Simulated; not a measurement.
# CaGaSnH: response to strain

Aim: deform CaGaSnH (equal xx and yy strain of -1 %) and compute stress, forces and field gradients with LAPW, PAW and all-electron datasets made for the crystal.

Method: DFT LDA, scalar-relativistic.

## 1. The starting structure

Symmetry: P3m1, No. 156, trigonal system. Conventional cell: a = 4.385 Å, b = 4.385 Å, c = 4.968 Å, α = 90.00°, β = 90.00°, γ = 120.00°. Around Ca (site symmetry 3m) lie 3 H at 2.54 Å. Ga (site symmetry 3m) has 1 H at 1.73 Å in its first shell of neighbours. Sn (site symmetry 3m) has 3 Ga at 2.67 Å in its first shell of neighbours. H (site symmetry 3m) is surrounded by 1 Ga at 1.73 Å and 3 Ca at 2.54 Å.

Structure file:

```cif
data_structure
_symmetry_space_group_name_H-M 'P3m1'
_symmetry_Int_Tables_number 156
_cell_length_a 4.3852
_cell_length_b 4.3852
_cell_length_c 4.9679
_cell_angle_alpha 90.000
_cell_angle_beta 90.000
_cell_angle_gamma 120.000
_cell_volume 82.73
loop_
_atom_site_label
_atom_site_type_symbol
_atom_site_symmetry_multiplicity
_atom_site_Wyckoff_symbol
_atom_site_fract_x
_atom_site_fract_y
_atom_site_fract_z
_atom_site_occupancy
Ca1 Ca 1 b 0.33333 0.66667 0.00000 1
Ga1 Ga 1 a 0.00000 0.00000 0.61640 1
Sn1 Sn 1 c 0.66667 0.33333 0.44650 1
H1 H 1 a 0.00000 0.00000 0.96400 1
```

The file gives the conventional cell by its symmetry; the runs use the cell typed in the input.

Atoms are numbered in the order of the input: Ca1, Ga2, Sn3, H4.

## 2. The deformed structure

Space group P3m1 before, P3m1 after.

## 3. Full-potential LAPW

File input.yaml:

```yaml
crystal:
  lattice:
    - [4.3413460277, 0.0, 0.0]
    - [-2.1706730139, 3.7597159466, 0.0]
    - [0.0, 0.0, 4.9679]
  atoms:
    - { symbol: Ca, position: [0.3333333333, 0.6666666667, 0.0] }
    - { symbol: Ga, position: [0.0, 0.0, 0.6164] }
    - { symbol: Sn, position: [0.6666666667, 0.3333333333, 0.4465] }
    - { symbol: H, position: [0.0, 0.0, 0.964] }
kpoints:
  mp_grid: { grid: [8, 8, 6] }
  band_path:
    path:
      - [0.0, 0.0, 0.0]
      - [0.5, 0.0, 0.0]
      - [0.3333333333, 0.3333333333, 0.0]
      - [0.0, 0.0, 0.0]
      - [0.0, 0.0, 0.5]
      - [0.5, 0.0, 0.5]
      - [0.3333333333, 0.3333333333, 0.5]
      - [0.0, 0.0, 0.5]
      - [0.5, 0.0, 0.5]
    npoints: 5
scf:
  occupations: { method: fermi_dirac, width: 0.02 }
hamiltonian:
  xc: lda
  pseudopotentials: { kind: all_electron, lapw: { basis_error: 0.0005 } }
output:
  forces: true
  stress: true
  eigenvalues: true
```

Started as:

```sh
dft run input.yaml --threads 1 --pin off --max-ram 4096MiB --backend cpu --events-out ev --progress --plain --runs-dir out
```

Output:

```text
LAPW: plane waves up to 10.268 Å⁻¹, error target 5.0e-4 eV per atom; small_component_spin mean_spin; H in spheres of 0.574 Å, 1 of its electrons in bands, Dirac shells []; Ca in spheres of 1.195 Å, 18 of its electrons in bands, Dirac shells []; Ga in spheres of 1.153 Å, 21 of its electrons in bands, Dirac shells []; Sn in spheres of 1.195 Å, 32 of its electrons in bands, Dirac shells []
Engine: dft
Pseudopotentials: kind: all_electron
Pseudopotential: Ca, LAPW, valence charge 18, Koelling and Harmon's equation, gaussian nucleus
Pseudopotential: Ga, LAPW, valence charge 21, Koelling and Harmon's equation, gaussian nucleus
Pseudopotential: Sn, LAPW, valence charge 32, Koelling and Harmon's equation, gaussian nucleus
Pseudopotential: H, LAPW, valence charge 1, Koelling and Harmon's equation, gaussian nucleus
Functional definition: SPW92
  exchange = slater_x
  correlation = pw_c
Crystal: 4 atoms, lattice volume = 81.087 Å³
Basis set: ecut = 401.6570651708863 eV, 1499 PW (Γ), exchange–correlation at level 2
Bands: 44, of which v1, the nominal top of the filled ones, is band 36 counted from 1 (35 counted from 0)
Symmetry: 6 space group operations
Space group: P3m1 (ITA 156), of the structure as read, at distance tolerance 4.3e-5 Å
k-points: 50 of 384 (time reversal used)
Non-local potential: Ca, projectors of the file, none
Non-local potential: Ga, projectors of the file, none
Non-local potential: Sn, projectors of the file, none
Non-local potential: H, projectors of the file, none
Initial density: superposition of atomic densities (chi_scale 0.1, normalization cell, long waves kept (reshape's long-wave potential 0.00 eV rms))
Initial wavefunctions: plane waves of lowest kinetic energy (no species holds an atomic orbital)
Functional: x = slater, c = lda
iter 1 solved again at ethr=1.19e-3 eV; its pass at ethr=1.00e-1 eV (dr2=8.55e-1 eV) is discarded
SCF iter   1: F=—  HF=-239256.916177 eV  |F-HF|=—  |Δ(HF+E_count)|=         —  Δρ=3.05e-2  dr2=8.57e-1  ethr=1.19e-3  ⟨swp⟩=2.0  Hψ=13106  notcnv=0
preconditioner: auto → Resta (q_TF=auto, 2.675 Å⁻¹)  ε∞=2.9  [insulator: Δε(μ)=0.233 eV  Ē_g=18.124 eV  σ=0.020 eV  W_gap=0.99  n_scr=22 (ndim 8)  ℏωp=24.7 eV  f_vac=0.000  D(μ)=0.01/eV (n_scr^D=0)  ε∞_Penn≈2.9]
SCF iter   2: F=—  HF=-239256.631588 eV  |F-HF|=—  |Δ(HF+E_count)|=   2.85e-1  Δρ=1.52e-2  dr2=2.48e-1  ethr=1.19e-3  ⟨swp⟩=3.0  Hψ=6758  notcnv=0
iter 3 solved again at ethr=3.02e-5 eV; its pass at ethr=3.45e-4 eV (dr2=2.17e-2 eV) is discarded
SCF iter   3: F=—  HF=-239256.580314 eV  |F-HF|=—  |Δ(HF+E_count)|=   5.13e-2  Δρ=4.93e-3  dr2=2.17e-2  ethr=3.02e-5  ⟨swp⟩=2.0  Hψ=11228  notcnv=0
SCF iter   4: F=—  HF=-239256.549248 eV  |F-HF|=—  |Δ(HF+E_count)|=   3.11e-2  Δρ=2.04e-3  dr2=4.08e-3  ethr=3.02e-5  ⟨swp⟩=3.0  Hψ=6971  notcnv=0
SCF iter   5: F=—  HF=-239256.549266 eV  |F-HF|=—  |Δ(HF+E_count)|=         —  Δρ=6.22e-4  dr2=3.92e-4  ethr=5.67e-6  ⟨swp⟩=2.0  Hψ=6276  notcnv=0  defer=1
the basis was enlarged: its passes take 176.1 KiB over the memory plan, 1 of 1 planned eigensolver slots
SCF iter   6: F=—  HF=-239256.549149 eV  |F-HF|=—  |Δ(HF+E_count)|=   1.17e-4  Δρ=2.25e-4  dr2=5.11e-5  ethr=5.45e-7  ⟨swp⟩=2.7  Hψ=6301  notcnv=0
SCF iter   7: F=—  HF=-239256.549157 eV  |F-HF|=—  |Δ(HF+E_count)|=   8.31e-6  Δρ=4.42e-5  dr2=1.65e-6  ethr=7.10e-8  ⟨swp⟩=2.8  Hψ=6322  notcnv=0
SCF iter   8: F=—  HF=-239256.549157 eV  |F-HF|=—  |Δ(HF+E_count)|=   1.55e-7  Δρ=1.28e-5  dr2=1.77e-7  ethr=2.29e-9  ⟨swp⟩=3.0  Hψ=6334  notcnv=0
SCF iter   9: F=-239256.549157 eV  HF=-239256.549157 eV  |F-HF|=7.77e-9  |Δ(HF+E_count)|=   1.23e-7  Δρ=3.56e-6  dr2=1.49e-8  ethr=2.45e-10  ⟨swp⟩=3.0  Hψ=6382  notcnv=0
SCF 1 converged in 9 iterations: F = -239256.549157 eV  dr2 = 1.49e-8
NSCF: frozen V_eff on 41 k-points
SCF converged after 9 iterations
Free energy (F): -239256.549157 eV
Harris-Foulkes:  -239256.549157 eV  (|F-HF|=7.77e-9)
Internal energy: -239256.549125 eV  (E = F + TS)
E sigma→0 (E₀):  -239256.549141 eV
Entropy (-TS):   -0.000031 eV (-0.008 meV/atom)
Fermi energy:    10.318140 eV
--- Per-component energies (eV) ---
  E_band       = -8989.004558
  E_kinetic    = 249040.613257
  E_xc         = -7282.843756
  E_electrostatic = -481014.318627  (all electrons and nuclei)
  E_smearing   = -0.000031  (= −TS)
  E_closure    = 0.000000  (closes the sum)
  E_atoms      = -239241.002726  (free atoms, spherical and without spin; not in F)
  Σ components = -239256.549157   (vs F -239256.549157, Δ=0.00e0)
  Basis errors (estimates in eV, not in F): energy 2.0e-4 per atom: plane waves 1.8e-4 (1.1e-4 summed), levels above the bands 1.7e-90, relativity 8.6e-9, radial functions 1.9e-5, core shells 8.8e-8; eigenvalues (radial functions only) 1.5e-6; not estimated: angular momenta, meshes, grids; target (lapw.basis_error) 5.0e-4; muffin-tin radii H 0.574 Å, Ca 1.195 Å, Ga 1.153 Å, Sn 1.195 Å
--- Forces (eV/Å), atoms counted from 1 ---
  atom   1  Ca     0.00000000    -0.00000000    -0.05565721
  atom   2  Ga     0.00000000     0.00000000     0.01948862
  atom   3  Sn    -0.00000000    -0.00000000     0.09564184
  atom   4  H     -0.00000000     0.00000000    -0.05948513
  max |Σ_I F_I| component: 1.19e-5 eV/Å
--- Stress (GPa, compression-positive) ---
       -3.119345       0.000000      -0.000000
        0.000000      -3.119345       0.000000
       -0.000000       0.000000      -3.480224
  P = ⅓ Tr σ = -3.2396 GPa (-32.396 kbar)
--- Band table (eV; the first three rows and the last of 50) ---
  k-point 0: bands = ["-458.3016", "-458.3016", "-458.2974", "-458.2974", "-458.2954", "-397.3914", "-318.8648", "-318.8550", "-318.8550", "-133.0155", "-118.5963", "-84.2448", "-84.2298", "-84.2298", "-74.5242", "-74.5242", "-74.4906", "-31.3112", "-12.5996", "-12.5275", "-12.5275", "-11.0215", "-11.0215", "-10.9510", "-10.9510", "-10.9441", "-5.1528", "-5.0923", "-5.0923", "-5.0529", "-5.0529", "-0.2362", "5.1280", "7.7003", "9.4687", "9.4687", "11.0821", "12.7617", "12.7617", "12.8610", "13.0612", "13.0612", "13.6724", "13.6724"]
  k-point 1: bands = ["-458.3016", "-458.3016", "-458.2974", "-458.2974", "-458.2954", "-397.3914", "-318.8648", "-318.8550", "-318.8550", "-133.0155", "-118.5963", "-84.2448", "-84.2298", "-84.2298", "-74.5242", "-74.5242", "-74.4906", "-31.3112", "-12.6020", "-12.5275", "-12.5275", "-11.0217", "-11.0217", "-10.9508", "-10.9508", "-10.9435", "-5.1513", "-5.0925", "-5.0925", "-5.0529", "-5.0529", "-0.1227", "4.5265", "8.2949", "9.5979", "9.5979", "11.2403", "12.1830", "12.1830", "12.9677", "12.9677", "13.0295", "14.2554", "14.2554"]
  k-point 2: bands = ["-458.3016", "-458.3016", "-458.2974", "-458.2974", "-458.2954", "-397.3914", "-318.8648", "-318.8550", "-318.8550", "-133.0155", "-118.5963", "-84.2448", "-84.2298", "-84.2298", "-74.5242", "-74.5242", "-74.4906", "-31.3111", "-12.6069", "-12.5275", "-12.5275", "-11.0221", "-11.0221", "-10.9503", "-10.9503", "-10.9423", "-5.1481", "-5.0930", "-5.0930", "-5.0531", "-5.0531", "0.1494", "3.6158", "9.2455", "9.9441", "9.9441", "11.3068", "11.5706", "11.5706", "12.4408", "12.4408", "12.8433", "14.8299", "15.4090"]
  k-point 49: bands = ["-458.3016", "-458.3016", "-458.2974", "-458.2974", "-458.2954", "-397.3914", "-318.8648", "-318.8550", "-318.8550", "-133.0155", "-118.5963", "-84.2448", "-84.2298", "-84.2298", "-74.5242", "-74.5242", "-74.4906", "-31.3081", "-12.6017", "-12.5687", "-12.5519", "-11.0200", "-11.0139", "-10.9527", "-10.9479", "-10.9325", "-5.1264", "-5.1111", "-5.0859", "-5.0576", "-5.0470", "2.4376", "3.0809", "5.4246", "6.9080", "7.9651", "11.1194", "12.8192", "13.1544", "13.1912", "13.6718", "13.9182", "15.1949", "15.9704"]
```

It took 3.3 min on 1 thread of Arm Neoverse V1, shared host; peak memory 0.68 GiB.

In short: pressure -3.24 GPa; gap 0.08 eV, indirect from A to K; largest force 0.096 eV/Å.

## 4. PAW with frozen cores

File input.yaml:

```yaml
crystal:
  lattice:
    - [4.3413460277, 0.0, 0.0]
    - [-2.1706730139, 3.7597159466, 0.0]
    - [0.0, 0.0, 4.9679]
  atoms:
    - { symbol: Ca, position: [0.3333333333, 0.6666666667, 0.0] }
    - { symbol: Ga, position: [0.0, 0.0, 0.6164] }
    - { symbol: Sn, position: [0.6666666667, 0.3333333333, 0.4465] }
    - { symbol: H, position: [0.0, 0.0, 0.964] }
kpoints:
  mp_grid: { grid: [8, 8, 6] }
scf:
  occupations: { method: fermi_dirac, width: 0.02 }
hamiltonian:
  xc: lda
  pseudopotentials: { kind: paw }
output:
  forces: true
  stress: true
  eigenvalues: true
  efg: { contact_densities: true }
```

Started as:

```sh
dft run input.yaml --threads 1 --pin off --max-ram 4096MiB --backend cpu --events-out ev --progress --plain --runs-dir out
```

Output:

```text
Sn: output.efg is read without spin–orbit coupling, which moves field gradients at and beside such atoms by some per cent and up to a factor of two; PAW files take it under magnetization.noncollinear and magnetization.spin_orbit
[... 1 set-up line as earlier in the session ...]
Pseudopotentials: kind: paw
Pseudopotential: Ca, paw, valence charge 10, recommended cutoff 420 eV (normal)
Pseudopotential: Ga, paw, valence charge 13, recommended cutoff 420 eV (normal)
Pseudopotential: Sn, paw, valence charge 14, recommended cutoff 420 eV (normal)
Pseudopotential: H, paw, valence charge 1, recommended cutoff 420 eV (normal)
[... 3 set-up lines as earlier in the session ...]
Crystal: 4 atoms, lattice volume = 81.087 Å³
Basis set: ecut = 420 eV, 1559 PW (Γ)
Bands: 23, of which v1, the nominal top of the filled ones, is band 19 counted from 1 (18 counted from 0)
[... 2 set-up lines as earlier in the session ...]
k-points: 50 of 384 (time reversal used)
Non-local potential: Ca, projectors of the file, l = 0: 3, l = 1: 2, l = 2: 2
Non-local potential: Ga, projectors of the file, l = 0: 2, l = 1: 2, l = 2: 3, l = 3: 1
Non-local potential: Sn, projectors of the file, l = 0: 2, l = 1: 2, l = 2: 2, l = 3: 2
Non-local potential: H, projectors of the file, l = 0: 2, l = 1: 1
PAW form: soft (Blöchl's): semilocal exchange-correlation on the pseudo side does not see the compensation charge
PAW frozen core: Ca, regenerated for the run's functional, and the local potential with it (the file was generated under x = pbe(κ = 0.804, μ = 0.2195149727645171), c = pbe(β = 0.06672455060314922))
PAW frozen core: Ga, regenerated for the run's functional, and the local potential with it (the file was generated under x = pbe(κ = 0.804, μ = 0.2195149727645171), c = pbe(β = 0.06672455060314922))
PAW frozen core: Sn, regenerated for the run's functional, and the local potential with it (the file was generated under x = pbe(κ = 0.804, μ = 0.2195149727645171), c = pbe(β = 0.06672455060314922))
PAW one-centre angular grid: Ca, 110 points (default); XC on 64 Gauss nodes
PAW one-centre angular grid: Ga, 590 points (default); XC on 64 Gauss nodes
PAW one-centre angular grid: Sn, 590 points (default); XC on 64 Gauss nodes
PAW one-centre angular grid: H, 110 points (default); XC on 64 Gauss nodes
Initial density: superposition of atomic densities (neutral atoms: chi_scale 0, normalization atom), corrected by the library's trained network
Initial wavefunctions: pseudopotential atomic-orbital guess
[... 1 set-up line as earlier in the session ...]
SCF iter   1: F=—  HF=-11376.525920 eV  |F-HF|=—  |Δ(HF+E_count)|=         —  Δρ=8.03e-3  dr2=4.22e-2  ethr=1.77e-3  ⟨swp⟩=8.5  Hψ=6377  notcnv=0
preconditioner: auto → Resta (q_TF=auto, 2.405 Å⁻¹)  ε∞=3.1  [insulator: Δε(μ)=0.257 eV  Ē_g=17.193 eV  σ=0.020 eV  W_gap=1.00  n_scr=20 (ndim 8)  ℏωp=24.7 eV  f_vac=0.000  D(μ)=0.00/eV (n_scr^D=0)  ε∞_Penn≈3.1]
SCF iter   2: F=—  HF=-11376.514374 eV  |F-HF|=—  |Δ(HF+E_count)|=   1.15e-2  Δρ=3.43e-3  dr2=7.29e-3  ethr=1.11e-4  ⟨swp⟩=2.7  Hψ=2186  notcnv=0
SCF iter   3: F=—  HF=-11376.512465 eV  |F-HF|=—  |Δ(HF+E_count)|=   1.91e-3  Δρ=7.19e-4  dr2=3.08e-4  ethr=1.92e-5  ⟨swp⟩=2.1  Hψ=1582  notcnv=0
SCF iter   4: F=—  HF=-11376.512453 eV  |F-HF|=—  |Δ(HF+E_count)|=   1.27e-5  Δρ=2.54e-4  dr2=4.64e-5  ethr=8.09e-7  ⟨swp⟩=2.0  Hψ=1643  notcnv=0
SCF iter   5: F=—  HF=-11376.512423 eV  |F-HF|=—  |Δ(HF+E_count)|=   2.92e-5  Δρ=7.83e-5  dr2=5.66e-6  ethr=1.22e-7  ⟨swp⟩=2.0  Hψ=1650  notcnv=0
SCF iter   6: F=—  HF=-11376.512422 eV  |F-HF|=—  |Δ(HF+E_count)|=   1.03e-6  Δρ=2.12e-5  dr2=3.30e-7  ethr=1.49e-8  ⟨swp⟩=2.0  Hψ=1649  notcnv=0
SCF iter   7: F=-11376.512422 eV  HF=-11376.512423 eV  |F-HF|=5.67e-9  |Δ(HF+E_count)|=   5.96e-8  Δρ=4.96e-6  dr2=2.15e-8  ethr=2.63e-10  ⟨swp⟩=5.0  Hψ=4386  notcnv=0
SCF 1 converged in 7 iterations: F = -11376.512422 eV  dr2 = 2.15e-8
SCF converged after 7 iterations
Free energy (F): -11376.512422 eV
Harris-Foulkes:  -11376.512423 eV  (|F-HF|=5.67e-9)
Internal energy: -11376.512392 eV  (E = F + TS)
E sigma→0 (E₀):  -11376.512407 eV
Entropy (-TS):   -0.000031 eV (-0.008 meV/atom)
Fermi energy:    8.697974 eV
--- Per-component energies (eV) ---
  E_band       = -304.363882
  E_kinetic    = 595.713051
  E_local      = -3865.722463  (includes V_loc(G=0)·N_el)
  E_nonlocal   = 465.299394
  E_hartree    = 1837.453915
  E_xc         = -592.348952
  E_vxc        = -339.442844  (∫ρ·V_xc dr)
  E_paw        = -6724.043383  (= ΣΔE_a)
  E_vpaw       = -835.120570  (= ΣTr[D̂ρ^β])
  E_aug_tail   = -0.001210  (compensation charges beyond the density's cutoff)
  E_ewald      = -3095.299287
  E_core_change = 2.436544  (= ΣΔE_core)
  E_smearing   = -0.000031  (= −TS)
  E_closure    = 0.000000  (closes the sum)
  Σ components = -11376.512422   (vs F -11376.512422, Δ=0.00e0)
--- Forces (eV/Å), atoms counted from 1 ---
  atom   1  Ca     0.00000000    -0.00000000    -0.05493437
  atom   2  Ga    -0.00000000    -0.00000000     0.01975157
  atom   3  Sn     0.00000000     0.00000000     0.09631423
  atom   4  H     -0.00000000     0.00000000    -0.06114282
  max |Σ_I F_I| component: 1.14e-5 eV/Å
--- Stress (GPa, compression-positive) ---
       -3.124459       0.000000      -0.000000
        0.000000      -3.124459       0.000000
       -0.000000       0.000000      -3.484278
  P = ⅓ Tr σ = -3.2444 GPa (-32.444 kbar)
--- PAW observables at the nuclei: V_zz in 10²¹ V/m², potentials from the cell's mean, atoms counted from 1 ---
  atom   1  Ca V_zz =    +0.934254   η = 0.0000   by run symmetry: allowed
            electrostatic potential = -2214.602170 V   contact ρ = 40967.420420 e/Å³
  atom   2  Ga V_zz =    +3.578022   η = 0.0000   by run symmetry: allowed
            electrostatic potential = -4131.376587 V   contact ρ = 186474.553766 e/Å³
  atom   3  Sn V_zz =    -7.166575   η = 0.0000   by run symmetry: allowed
            electrostatic potential = -8171.189818 V   contact ρ = 1231440.861383 e/Å³
  atom   4  H  V_zz =    +0.401598   η = 0.0000   by run symmetry: allowed
            electrostatic potential = -42.758689 V   contact ρ = 2.547538 e/Å³
--- Band table (eV; the first three rows and the last of 50) ---
  k-point 0: bands = ["-32.9392", "-14.2316", "-14.1581", "-14.1581", "-12.6596", "-12.6596", "-12.5856", "-12.5856", "-12.5767", "-6.7926", "-6.7313", "-6.7313", "-6.6921", "-6.6921", "-1.8548", "3.5072", "6.0816", "7.8486", "7.8486", "9.4626", "11.1403", "11.1403", "11.2405"]
  k-point 1: bands = ["-32.9391", "-14.2340", "-14.1581", "-14.1581", "-12.6598", "-12.6598", "-12.5853", "-12.5853", "-12.5761", "-6.7911", "-6.7315", "-6.7315", "-6.6921", "-6.6921", "-1.7414", "2.9059", "6.6759", "7.9778", "7.9778", "9.6208", "10.5618", "10.5618", "11.3468"]
  k-point 2: bands = ["-32.9390", "-14.2388", "-14.1581", "-14.1581", "-12.6603", "-12.6603", "-12.5848", "-12.5848", "-12.5749", "-6.7880", "-6.7319", "-6.7319", "-6.6922", "-6.6922", "-1.4694", "1.9952", "7.6265", "8.3237", "8.3237", "9.6878", "9.9498", "9.9498", "10.8202"]
  k-point 49: bands = ["-32.9361", "-14.2336", "-14.1992", "-14.1825", "-12.6579", "-12.6518", "-12.5874", "-12.5827", "-12.5651", "-6.7663", "-6.7500", "-6.7254", "-6.6968", "-6.6857", "0.8185", "1.4613", "3.8037", "5.2869", "6.3456", "9.4983", "11.1981", "11.5329", "11.5693"]
```

It took 13 s on 1 thread of Arm Neoverse V1, shared host; peak memory 0.4 GiB.

This run gives: pressure -3.24 GPa; gap on the k mesh 0.20 eV; largest force 0.096 eV/Å; Vzz Ca1 0.93 (η = 0.00), Ga2 3.58 (η = 0.00), Sn3 -7.17 (η = 0.00), H4 0.40 (η = 0.00) (10²¹ V/m²).

[end of part 1 of 2]
